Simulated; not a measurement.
**NaIrOs3: from a guess to a relaxed structure**

Where does this trial cell of NaIrOs3 go when cell and atoms are let free?

Method: DFT PBE, scalar-relativistic, plane waves, PAW.

### 1 Starting point

The structure is cubic, space group Pm-3m (No. 221). Conventional cell: a = 4.187 Å, b = 4.187 Å, c = 4.187 Å, α = 90.00°, β = 90.00°, γ = 90.00°. Around Na (site symmetry m-3m) lie 12 Os at 2.96 Å. Os (site symmetry 4/mmm) is surrounded by 2 Ir at 2.09 Å. Ir (site symmetry m-3m) has 6 Os at 2.09 Å as nearest neighbours.

Coordinates:

```cif
data_structure
_symmetry_space_group_name_H-M 'Pm-3m'
_symmetry_Int_Tables_number 221
_cell_length_a 4.1870
_cell_length_b 4.1870
_cell_length_c 4.1870
_cell_angle_alpha 90.000
_cell_angle_beta 90.000
_cell_angle_gamma 90.000
_cell_volume 73.40
loop_
_atom_site_label
_atom_site_type_symbol
_atom_site_symmetry_multiplicity
_atom_site_Wyckoff_symbol
_atom_site_fract_x
_atom_site_fract_y
_atom_site_fract_z
_atom_site_occupancy
Na1 Na 1 a 0.00000 0.00000 0.00000 1
Os1 Os 3 c 0.00000 0.50000 0.50000 1
Ir1 Ir 1 b 0.50000 0.50000 0.50000 1
```

The cell is invented: species swapped into a database cell of Mn3AlC (Pm-3m, No. 221), with Os on the Mn sites, Na on the Al sites and Ir on the C sites. The dimensions are guesses.

### 2 A first look at the guess

input.yaml

```yaml
crystal:
  lattice:
    - [4.18699679, 0.0, 0.0]
    - [0.0, 4.18699679, 0.0]
    - [0.0, 0.0, 4.18699679]
  atoms:
    - { symbol: Na, position: [0.0, 0.0, 0.0] }
    - { symbol: Os, position: [0.0, 0.5, 0.5] }
    - { symbol: Os, position: [0.5, 0.5, 0.0] }
    - { symbol: Os, position: [0.5, 0.0, 0.5] }
    - { symbol: Ir, position: [0.5, 0.5, 0.5] }
basis:
  ecutwfc: 420
kpoints:
  mp_grid: { grid: [4, 4, 4] }
hamiltonian:
  xc: pbe
scf:
  occupations: { method: gaussian, width: 0.1 }
  lower_state_search: "off"
output:
  forces: true
  stress: true
  eigenvalues: true
```

Launch:

```bash
> dft run input.yaml --threads 1 --pin off --max-ram 2048MiB --backend cpu --events-out ev --progress --plain --runs-dir out
```

Output, shortened:

```text
[...]
SCF converged after 8 iterations
Free energy (F): -47555.274036 eV
[...]
E sigma→0 (E₀):  -47555.259562 eV
Entropy (-TS):   -0.028948 eV (-5.790 meV/atom)
Fermi energy:    21.147493 eV
[...]
--- Forces (eV/Å), atoms counted from 1 ---
  atom   1  Na    -0.00000000    -0.00000000    -0.00000000
  atom   2  Os     0.00000000     0.00000000     0.00000000
  atom   3  Os     0.00000000    -0.00000000     0.00000000
  atom   4  Os     0.00000000    -0.00000000    -0.00000000
  atom   5  Ir     0.00000000     0.00000000     0.00000000
[...]
--- Stress (GPa, compression-positive) ---
      129.968351      -0.000000       0.000000
       -0.000000     129.968351       0.000000
        0.000000       0.000000     129.968351
  P = ⅓ Tr σ = 129.9684 GPa (1299.684 kbar)
--- Band table (eV; the first three rows and the last of 10) ---
[...]
```

Run time: 2.1 s. Hardware: 1 thread of Arm Neoverse V2, shared host; peak memory 0.33 GiB.

From the probe: pressure 130.0 GPa, largest force 0.00 eV/Å, gap on this mesh none (metal). A cheap, loose relaxation comes first.

### 3 Rough relaxation on the coarse mesh

input.yaml: that of step 2 with these lines changed.

```diff
@@ -24 +24,6 @@
   eigenvalues: true
+relax:
+  adjacent_minimum: "off"
+  f_tol: 0.04
+  max_steps: 70
+  cell: { stress_tol: 0.4 }
```

Launch:

```bash
> dft run input.yaml --threads 1 --pin off --max-ram 2048MiB --backend cpu --events-out ev --progress --plain --runs-dir out
```

Output:

```text
Warning: RAYON_NUM_THREADS=1 ignored (pool sized by the plan → 1); use --threads N
Engine: dft, aarch64-unknown-linux-gnu
Pseudopotentials: kind: paw
Pseudopotential: Na, paw, valence charge 9, recommended cutoff 420 eV (normal), Na.paw
Pseudopotential: Os, paw, valence charge 16, recommended cutoff 420 eV (normal), Os.paw
Pseudopotential: Ir, paw, valence charge 17, recommended cutoff 420 eV (normal), Ir.paw
Functional definition: PBE
  parameter kappa = 0.804
  parameter beta = 0.06672455060314922
  exchange = pbe_x(kappa = kappa, mu = beta*pi^2/3)
  correlation = pbe_c(beta = beta)
Crystal: 5 atoms, lattice volume = 73.402 Å³
Basis set: ecut = 420 eV, 1365 PW (Γ), exchange–correlation on 60×60×60 points (8 copies of the dense FFT grid, shifted against one another)
Bands: 45, of which v1, the nominal top of the filled ones, is band 37 counted from 1 (36 counted from 0)
Symmetry: 48 space group operations
Space group: Pm-3m (ITA 221), of the structure as read, at distance tolerance 4.2e-5 Å
k-points: 10 of 64
Non-local potential: Na, projectors of the file, l = 0: 3, l = 1: 2, l = 2: 1
Non-local potential: Os, projectors of the file, l = 0: 3, l = 1: 2, l = 2: 2, l = 3: 1
Non-local potential: Ir, projectors of the file, l = 0: 3, l = 1: 2, l = 2: 2, l = 3: 1
PAW form: soft (Blöchl's): semilocal exchange-correlation on the pseudo side does not see the compensation charge
PAW one-centre angular grid: Na, 110 points (default); XC on 64 Gauss nodes
PAW one-centre angular grid: Os, 590 points (default); XC on 64 Gauss nodes
PAW one-centre angular grid: Ir, 590 points (default); XC on 64 Gauss nodes
Initial density: superposition of atomic densities (neutral atoms: chi_scale 0, normalization atom), corrected by the library's trained network
Initial wavefunctions: pseudopotential atomic-orbital guess
Functional: x = pbe(κ = 0.804, μ = 0.2195149727645171), c = pbe(β = 0.06672455060314922)
SCF iter   1: F=—  HF=-47555.459195 eV  |F-HF|=—  |Δ(HF+E_count)|=         —  Δρ=3.22e-2  dr2=7.10e-1  ethr=1.77e-3  ⟨swp⟩=5.9  Hψ=1630  notcnv=0
preconditioner: auto → Kerker (q_TF=auto, 2.732 Å⁻¹)  [metal: Δε(μ)=0.022 eV  Ē_g=10.113 eV  σ=0.100 eV  W_gap=0.13  n_scr=26 (ndim 8)  ℏωp=27.4 eV  f_vac=0.000  D(μ)=6.01/eV (n_scr^D=80)]
SCF iter   2: F=—  HF=-47555.326438 eV  |F-HF|=—  |Δ(HF+E_count)|=   1.33e-1  Δρ=1.75e-2  dr2=2.21e-1  ethr=9.59e-4  ⟨swp⟩=2.0  Hψ=564  notcnv=0  defer=2
SCF iter   3: F=—  HF=-47555.273753 eV  |F-HF|=—  |Δ(HF+E_count)|=   5.27e-2  Δρ=2.58e-3  dr2=3.40e-3  ethr=2.99e-4  ⟨swp⟩=2.0  Hψ=632  notcnv=0  defer=2
SCF iter   4: F=—  HF=-47555.274107 eV  |F-HF|=—  |Δ(HF+E_count)|=   3.53e-4  Δρ=5.31e-4  dr2=2.33e-4  ethr=4.60e-6  ⟨swp⟩=1.4  Hψ=550  notcnv=0  defer=9
SCF iter   5: F=—  HF=-47555.274162 eV  |F-HF|=—  |Δ(HF+E_count)|=   5.57e-5  Δρ=1.40e-4  dr2=2.00e-5  ethr=3.14e-7  ⟨swp⟩=2.0  Hψ=507  notcnv=0  defer=9
SCF iter   6: F=—  HF=-47555.274037 eV  |F-HF|=—  |Δ(HF+E_count)|=   1.26e-4  Δρ=3.11e-5  dr2=1.32e-6  ethr=2.70e-8  ⟨swp⟩=2.0  Hψ=542  notcnv=0  defer=9
SCF iter   7: F=—  HF=-47555.274036 eV  |F-HF|=—  |Δ(HF+E_count)|=   3.22e-7  Δρ=1.48e-5  dr2=2.00e-7  ethr=1.35e-10  ⟨swp⟩=9.8  Hψ=1824  notcnv=0
SCF iter   8: F=-47555.274036 eV  HF=-47555.274036 eV  |F-HF|=3.04e-8  |Δ(HF+E_count)|=   8.33e-8  Δρ=5.92e-6  dr2=4.86e-8  ethr=1.35e-10  ⟨swp⟩=4.3  Hψ=1471  notcnv=0
SCF 1 converged in 8 iterations: F = -47555.274036 eV  dr2 = 4.86e-8
relax step   1: F+E_penalty+E_count = -47555.27403638 eV  Δ(F+E_penalty+E_count) = +0.000e0 eV  max|allowed force component| = 4.039e-29 eV/Å  Δτ_max = 0.0000 Å  P = +129.968 GPa  Ω = 73.402 Å³  (8 SCF iters, dr2 threshold 1.00e-7 eV, accepted)
Crystal: 5 atoms, lattice volume = 84.669 Å³
Basis set: ecut = 420 eV, 1647 PW (Γ), exchange–correlation on 60×60×60 points (8 copies of the dense FFT grid, shifted against one another)
Initial density: handed on by an earlier stage of this run
Initial wavefunctions: those handed on with the density
iter 1 solved again at ethr=8.07e-5 eV; its pass at ethr=3.10e-3 eV (dr2=5.97e-2 eV) is discarded
SCF iter   1: F=—  HF=-47561.630934 eV  |F-HF|=—  |Δ(HF+E_count)|=         —  Δρ=9.39e-3  dr2=5.71e-2  ethr=8.07e-5  ⟨swp⟩=1.1  Hψ=1899  notcnv=0
preconditioner: auto → Kerker (q_TF=auto, 2.668 Å⁻¹)  [metal: Δε(μ)=0.051 eV  Ē_g=9.130 eV  σ=0.100 eV  W_gap=0.28  n_scr=26 (ndim 8)  ℏωp=25.5 eV  f_vac=0.000  D(μ)=5.47/eV (n_scr^D=56)]
SCF iter   2: F=—  HF=-47561.628369 eV  |F-HF|=—  |Δ(HF+E_count)|=   2.57e-3  Δρ=5.20e-3  dr2=1.90e-2  ethr=7.71e-5  ⟨swp⟩=1.0  Hψ=450  notcnv=0
SCF iter   3: F=—  HF=-47561.626615 eV  |F-HF|=—  |Δ(HF+E_count)|=   1.75e-3  Δρ=8.83e-4  dr2=9.99e-4  ethr=2.56e-5  ⟨swp⟩=2.2  Hψ=608  notcnv=0
SCF iter   4: F=—  HF=-47561.626605 eV  |F-HF|=—  |Δ(HF+E_count)|=   9.52e-6  Δρ=3.66e-4  dr2=2.30e-4  ethr=1.35e-6  ⟨swp⟩=2.0  Hψ=613  notcnv=0
SCF iter   5: F=—  HF=-47561.626504 eV  |F-HF|=—  |Δ(HF+E_count)|=   1.01e-4  Δρ=1.33e-4  dr2=3.30e-5  ethr=3.10e-7  ⟨swp⟩=2.1  Hψ=734  notcnv=0
SCF iter   6: F=—  HF=-47561.626495 eV  |F-HF|=—  |Δ(HF+E_count)|=   9.14e-6  Δρ=4.21e-5  dr2=3.23e-6  ethr=4.45e-8  ⟨swp⟩=2.0  Hψ=553  notcnv=0
SCF iter   7: F=-47561.626494 eV  HF=-47561.626494 eV  |F-HF|=1.13e-7  |Δ(HF+E_count)|=   1.33e-6  Δρ=1.53e-5  dr2=3.37e-7  ethr=6.76e-10  ⟨swp⟩=5.6  Hψ=1615  notcnv=0
SCF 2 converged in 7 iterations: F = -47561.626494 eV  dr2 = 3.37e-7
relax step   2: F+E_penalty+E_count = -47561.62649360 eV  Δ(F+E_penalty+E_count) = -6.352e0 eV  max|allowed force component| = 1.423e-29 eV/Å  Δτ_max = 0.0000 Å  P = +58.534 GPa  Ω = 84.669 Å³  energy of the carried Pulay correction = -5.862e-3 eV  (7 SCF iters, dr2 threshold 5.00e-7 eV, accepted)
Crystal: 5 atoms, lattice volume = 96.795 Å³
Basis set: ecut = 420 eV, 1863 PW (Γ), exchange–correlation on 60×60×60 points (8 copies of the dense FFT grid, shifted against one another)
iter 1 solved again at ethr=5.51e-5 eV; its pass at ethr=3.10e-3 eV (dr2=4.08e-2 eV) is discarded
SCF iter   1: F=—  HF=-47564.359938 eV  |F-HF|=—  |Δ(HF+E_count)|=         —  Δρ=7.78e-3  dr2=4.09e-2  ethr=5.51e-5  ⟨swp⟩=1.3  Hψ=1897  notcnv=0
preconditioner: auto → Kerker (q_TF=auto, 2.609 Å⁻¹)  [metal: Δε(μ)=0.050 eV  Ē_g=8.291 eV  σ=0.100 eV  W_gap=0.27  n_scr=26 (ndim 8)  ℏωp=23.9 eV  f_vac=0.000  D(μ)=5.48/eV (n_scr^D=56)]
SCF iter   2: F=—  HF=-47564.358616 eV  |F-HF|=—  |Δ(HF+E_count)|=   1.32e-3  Δρ=4.36e-3  dr2=1.34e-2  ethr=5.51e-5  ⟨swp⟩=1.8  Hψ=466  notcnv=0
SCF iter   3: F=—  HF=-47564.357860 eV  |F-HF|=—  |Δ(HF+E_count)|=   7.56e-4  Δρ=6.52e-4  dr2=5.83e-4  ethr=1.82e-5  ⟨swp⟩=2.1  Hψ=561  notcnv=0
SCF iter   4: F=—  HF=-47564.357752 eV  |F-HF|=—  |Δ(HF+E_count)|=   1.08e-4  Δρ=2.85e-4  dr2=1.28e-4  ethr=7.88e-7  ⟨swp⟩=2.0  Hψ=701  notcnv=0
SCF iter   5: F=—  HF=-47564.357972 eV  |F-HF|=—  |Δ(HF+E_count)|=   2.20e-4  Δρ=8.73e-5  dr2=1.05e-5  ethr=1.72e-7  ⟨swp⟩=2.0  Hψ=523  notcnv=0
SCF iter   6: F=—  HF=-47564.357972 eV  |F-HF|=—  |Δ(HF+E_count)|=   6.19e-7  Δρ=2.05e-5  dr2=7.33e-7  ethr=1.42e-8  ⟨swp⟩=2.0  Hψ=508  notcnv=0
SCF iter   7: F=-47564.357972 eV  HF=-47564.357972 eV  |F-HF|=2.63e-8  |Δ(HF+E_count)|=   1.56e-8  Δρ=7.12e-6  dr2=1.04e-7  ethr=6.76e-10  ⟨swp⟩=5.1  Hψ=1399  notcnv=0
SCF 3 converged in 7 iterations: F = -47564.357972 eV  dr2 = 1.04e-7
relax step   3: F+E_penalty+E_count = -47564.35797150 eV  Δ(F+E_penalty+E_count) = -2.731e0 eV  max|allowed force component| = 9.834e-30 eV/Å  Δτ_max = 0.0000 Å  P = +17.962 GPa  Ω = 96.795 Å³  energy of the carried Pulay correction = -1.131e-2 eV  (7 SCF iters, dr2 threshold 5.00e-7 eV, accepted)
[... 11 lines left out ...]
relax step   4: F+E_penalty+E_count = -47564.79282305 eV  Δ(F+E_penalty+E_count) = -4.349e-1 eV  max|allowed force component| = 6.058e-29 eV/Å  Δτ_max = 0.0000 Å  P = +4.127 GPa  Ω = 103.335 Å³  energy of the carried Pulay correction = -1.395e-2 eV  (6 SCF iters, dr2 threshold 5.00e-7 eV, accepted)
[... 11 lines left out ...]
relax step   5: F+E_penalty+E_count = -47564.82149996 eV  Δ(F+E_penalty+E_count) = -2.868e-2 eV  max|allowed force component| = 2.046e-29 eV/Å  Δτ_max = 0.0000 Å  P = -0.320 GPa  Ω = 105.880 Å³  energy of the carried Pulay correction = -1.492e-2 eV  (6 SCF iters, dr2 threshold 5.00e-7 eV, accepted)
[... 12 lines left out ...]
relax step   6: F+E_penalty+E_count = -47564.96400877 eV  Δ(F+E_penalty+E_count) = -1.425e-1 eV  max|allowed force component| = 2.498e-29 eV/Å  Δτ_max = 0.0000 Å  P = +2.361 GPa  Ω = 105.880 Å³  stress off target by 2.36e0 GPa  SCF on the basis re-selected at this cell (its energy is not comparable with the rows above)  (7 SCF iters)
[... 12 lines left out ...]
relax step   7: F+E_penalty+E_count = -47564.97593552 eV  Δ(F+E_penalty+E_count) = -1.193e-2 eV  max|allowed force component| = 1.877e-29 eV/Å  Δτ_max = 0.0000 Å  P = +0.400 GPa  Ω = 107.329 Å³  energy of the carried Pulay correction = -4.405e-4 eV  (6 SCF iters, dr2 threshold 5.00e-7 eV, accepted)
[... 12 lines left out ...]
relax step   8: F+E_penalty+E_count = -47564.97622309 eV  Δ(F+E_penalty+E_count) = -2.876e-4 eV  max|allowed force component| = 2.017e-29 eV/Å  Δτ_max = 0.0000 Å  P = +0.022 GPa  Ω = 107.622 Å³  energy of the carried Pulay correction = -5.378e-4 eV  (6 SCF iters, dr2 threshold 4.00e-7 eV, accepted)
iter 1 solved again at ethr=1.94e-7 eV; its pass at ethr=3.10e-3 eV (dr2=1.44e-4 eV) is discarded
SCF iter   1: F=—  HF=-47564.976488 eV  |F-HF|=—  |Δ(HF+E_count)|=         —  Δρ=1.31e-4  dr2=5.70e-7  ethr=1.94e-7  ⟨swp⟩=3.0  Hψ=2602  notcnv=0
SCF iter   2: F=—  HF=-47564.976625 eV  |F-HF|=—  |Δ(HF+E_count)|=   1.36e-4  Δρ=6.68e-5  dr2=1.41e-7  ethr=7.70e-10  ⟨swp⟩=2.0  Hψ=775  notcnv=0
iter 3 did not close the SCF: its close was put off for the readings that it lacked (scf_convergence_deferred on its scf_iter line)
SCF iter   3: F=-47564.976669 eV  HF=-47564.976669 eV  |F-HF|=6.39e-8  |Δ(HF+E_count)|=   4.46e-5  Δρ=2.90e-6  dr2=1.36e-9  ethr=1.90e-10  ⟨swp⟩=2.0  Hψ=784  notcnv=0
iter 4 did not close the SCF: its close was put off for the readings that it lacked (scf_convergence_deferred on its scf_iter line)
SCF iter   4: F=-47564.976669 eV  HF=-47564.976669 eV  |F-HF|=1.02e-10  |Δ(HF+E_count)|=   6.43e-8  Δρ=4.69e-7  dr2=4.25e-10  ethr=1.83e-12  ⟨swp⟩=2.0  Hψ=688  notcnv=0
iter 5 did not close the SCF: its close was put off for the readings that it lacked (scf_convergence_deferred on its scf_iter line)
SCF iter   5: F=-47564.976669 eV  HF=-47564.976669 eV  |F-HF|=8.00e-11  |Δ(HF+E_count)|=  2.76e-10  Δρ=2.49e-7  dr2=2.12e-10  ethr=1.00e-12  ⟨swp⟩=1.0  Hψ=450  notcnv=0
iter 6 did not close the SCF: its close was put off for the readings that it lacked (scf_convergence_deferred on its scf_iter line)
SCF iter   6: F=-47564.976669 eV  HF=-47564.976669 eV  |F-HF|=3.64e-11  |Δ(HF+E_count)|=  1.46e-11  Δρ=1.14e-7  dr2=4.34e-11  ethr=1.00e-12  ⟨swp⟩=1.0  Hψ=450  notcnv=0
SCF iter   7: F=-47564.976669 eV  HF=-47564.976669 eV  |F-HF|=7.28e-12  |Δ(HF+E_count)|=  2.91e-11  Δρ=3.49e-8  dr2=2.32e-12  ethr=1.00e-12  ⟨swp⟩=1.5  Hψ=956  notcnv=0
SCF 9 converged in 7 iterations: F = -47564.976669 eV  dr2 = 2.32e-12
relax step   9: F+E_penalty+E_count = -47564.97666927 eV  Δ(F+E_penalty+E_count) = -4.462e-4 eV  max|allowed force component| = 1.678e-29 eV/Å  Δτ_max = 0.0000 Å  P = +0.009 GPa  Ω = 107.622 Å³  stress off target by 8.68e-3 GPa  SCF on the basis re-selected at this cell (its energy is not comparable with the rows above)  (7 SCF iters)
basis re-selected at this cell: Δ(F+E_penalty+E_count) = -4.462e-4 eV, ΔP = -0.013 GPa vs the last step (what re-selecting the basis moved, of the pressure what is left beyond the Pulay correction that the steps carried, after the strain that the cell walked since its last selection, with what the two solves' SCF thresholds leave and, on support functions, any second-order correction that the steps lacked; it is no measure of the basis error at this ecutwfc). This SCF's stress stands 8.68e-3 GPa from its target on what of the cell is left free (relax.cell.stress_tol is 4.00e-1 GPa) and its largest allowed force component is 1.68e-29 eV/Å (relax.f_tol is 4.00e-2 eV/Å): within both
SCF converged after 7 iterations
Free energy (F): -47564.976669 eV
Harris-Foulkes:  -47564.976669 eV  (|F-HF|=7.28e-12)
Internal energy: -47564.949193 eV  (E = F + TS)
E sigma→0 (E₀):  -47564.962931 eV
Entropy (-TS):   -0.027476 eV (-5.495 meV/atom)
Fermi energy:    12.811058 eV
--- Per-component energies (eV) ---
  E_band       = -1220.823791
  E_kinetic    = 2428.440235
  E_local      = -8146.674981  (includes V_loc(G=0)·N_el)
  E_nonlocal   = 183.363203
  E_hartree    = 3202.910055
  E_xc         = -1098.323365
  E_vxc        = -1190.091568  (∫ρ·V_xc dr)
  E_paw        = -36522.810139  (= ΣΔE_a)
  E_vpaw       = -901.680526  (= ΣTr[D̂ρ^β])
  E_aug_tail   = -0.000198  (compensation charges beyond the density's cutoff)
  E_ewald      = -7611.854004
  E_smearing   = -0.027476  (= −TS)
  E_closure    = 0.000000  (closes the sum)
  Σ components = -47564.976669   (vs F -47564.976669, Δ=0.00e0)
--- Forces (eV/Å), atoms counted from 1 ---
  atom   1  Na    -0.00000000     0.00000000     0.00000000
  atom   2  Os    -0.00000000     0.00000000    -0.00000000
  atom   3  Os     0.00000000    -0.00000000    -0.00000000
  atom   4  Os     0.00000000    -0.00000000    -0.00000000
  atom   5  Ir     0.00000000    -0.00000000     0.00000000
  max |Σ_I F_I| component: 4.23e-29 eV/Å
--- Stress (GPa, compression-positive) ---
        0.008676       0.000000       0.000000
        0.000000       0.008676       0.000000
        0.000000       0.000000       0.008676
  P = ⅓ Tr σ = 0.0087 GPa (0.087 kbar)
--- Band table (eV; the first three rows and the last of 10) ---
  k-point 0: bands = ["-81.1083", "-72.9429", "-72.9410", "-72.9410", "-38.2621", "-38.1449", "-38.1449", "-38.1449", "-32.7974", "-32.7974", "-32.7974", "-32.1288", "-32.1288", "-32.1288", "-32.1238", "-32.1238", "-32.1238", "-10.1837", "-10.1837", "-10.1837", "4.3116", "5.4074", "5.4074", "6.2991", "6.2991", "6.2991", "8.9021", "10.3991", "10.3991", "12.2315", "12.2315", "12.2315", "13.0408", "13.0408", "13.0408", "13.5278", "13.8613", "13.8613", "13.8613", "14.0971", "14.0971", "14.0971", "14.6002", "14.6002", "20.2327"]
  k-point 1: bands = ["-81.1080", "-72.9428", "-72.9416", "-72.9410", "-38.2621", "-38.1445", "-38.1445", "-38.0948", "-32.8794", "-32.7974", "-32.7974", "-32.1291", "-32.1288", "-32.1288", "-32.1251", "-32.1251", "-32.1240", "-10.1848", "-10.1838", "-10.1838", "4.6302", "5.4233", "6.2206", "6.3249", "6.6443", "6.6443", "9.2218", "10.2657", "10.7595", "11.5549", "11.5549", "12.1318", "12.1456", "12.1842", "12.1842", "13.0414", "13.1248", "13.7432", "13.7432", "13.9882", "14.0994", "14.4684", "15.4355", "15.4355", "18.8660"]
  k-point 2: bands = ["-81.1078", "-72.9428", "-72.9422", "-72.9410", "-38.2621", "-38.1440", "-38.1440", "-38.0433", "-32.9626", "-32.7973", "-32.7973", "-32.1294", "-32.1289", "-32.1289", "-32.1263", "-32.1263", "-32.1242", "-10.1859", "-10.1839", "-10.1839", "4.8174", "5.4391", "6.3512", "7.1079", "7.1079", "8.3850", "9.0115", "10.0362", "10.5224", "10.5224", "10.6597", "11.4092", "12.0334", "12.1045", "12.1045", "12.3409", "12.3747", "13.0420", "13.6685", "13.6685", "14.1018", "14.3903", "16.3864", "16.3864", "18.4665"]
  k-point 9: bands = ["-81.1069", "-72.9428", "-72.9428", "-72.9428", "-38.2621", "-38.0416", "-38.0416", "-38.0416", "-33.0080", "-32.9398", "-32.9398", "-32.1582", "-32.1582", "-32.1582", "-32.1000", "-32.1000", "-32.1000", "-10.1849", "-10.1849", "-10.1849", "8.2779", "8.2779", "8.2779", "8.3755", "8.3755", "8.3755", "8.7036", "8.7036", "9.3079", "10.2204", "10.9261", "10.9261", "10.9261", "11.1728", "11.1728", "11.1728", "12.7302", "12.7302", "13.1529", "13.1529", "13.1529", "14.4668", "14.4668", "14.4668", "14.6041"]
--- Relaxed structure (7 steps of the walk, 7 accepted, 2 SCFs on fresh bases) ---
  F+E_penalty+E_count = -47564.97666927 eV   max|allowed force component| = 1.678e-29 eV/Å   (the final SCF, on the basis selected at the relaxed cell)
  cell:  # Å, volume = 107.6218 Å³
    - [4.756637416063011, -6.993533110556149e-33, -3.7876622239615634e-33]
    - [-1.3156508932595305e-32, 4.756637416063012, -5.1358131850326295e-34]
    - [-1.7333369499485126e-33, -5.1358131850326295e-34, 4.756637416063012]
  atoms:
    - { symbol: Na, position: [-1.8686640547284303e-36, -2.8149746979597266e-37, -5.98930785316067e-39] }
    - { symbol: Os, position: [4.671660138382817e-37, 0.5, 0.5] }
    - { symbol: Os, position: [0.5, 0.5, -3.593584722177682e-38] }
    - { symbol: Os, position: [0.5, -7.187169439329497e-38, 0.5] }
    - { symbol: Ir, position: [0.5, 0.5, 0.5] }
```

Wall time 22 s (1 thread of Arm Neoverse V2, shared host); peak memory 0.39 GiB.

Relaxation path:

| step | energy from step 1 (eV/cell) | largest force component (eV/Å) | pressure (GPa) | volume (Å³) |
| --- | --- | --- | --- | --- |
| 1 | 0.0000 | 0.0000 | 129.97 | 73.40 |
| 2 | -6.3525 | 0.0000 | 58.53 | 84.67 |
| 3 | -9.0839 | 0.0000 | 17.96 | 96.80 |
| 4 | -9.5188 | 0.0000 | 4.13 | 103.34 |
| 5 | -9.5475 | 0.0000 | -0.32 | 105.88 |
| 6 | -9.6900 | 0.0000 | 2.36 | 105.88 |
| 7 | -9.7019 | 0.0000 | 0.40 | 107.33 |
| 8 | -9.7022 | 0.0000 | 0.02 | 107.62 |
| 9 | -9.7026 | 0.0000 | 0.01 | 107.62 |

Step 1 is the start. Steps 6, 9 each repeat the geometry before them on a plane-wave basis chosen anew, so the energy can jump there without any move.

|  | before | after | change |
| --- | --- | --- | --- |
| a (Å) | 4.187 | 4.757 | +13.6 % |
| b (Å) | 4.187 | 4.757 | +13.6 % |
| c (Å) | 4.187 | 4.757 | +13.6 % |
| volume (Å³/atom) | 14.68 | 21.52 | +46.6 % |
| shortest distance (Å) | 2.093 | 2.378 | +13.6 % |
| space group (0.01 Å) | Pm-3m | Pm-3m | same |

The run keeps the 48 symmetry operations of the start, so it could not have lowered the symmetry.

(Part 1 of 2 ends here.)
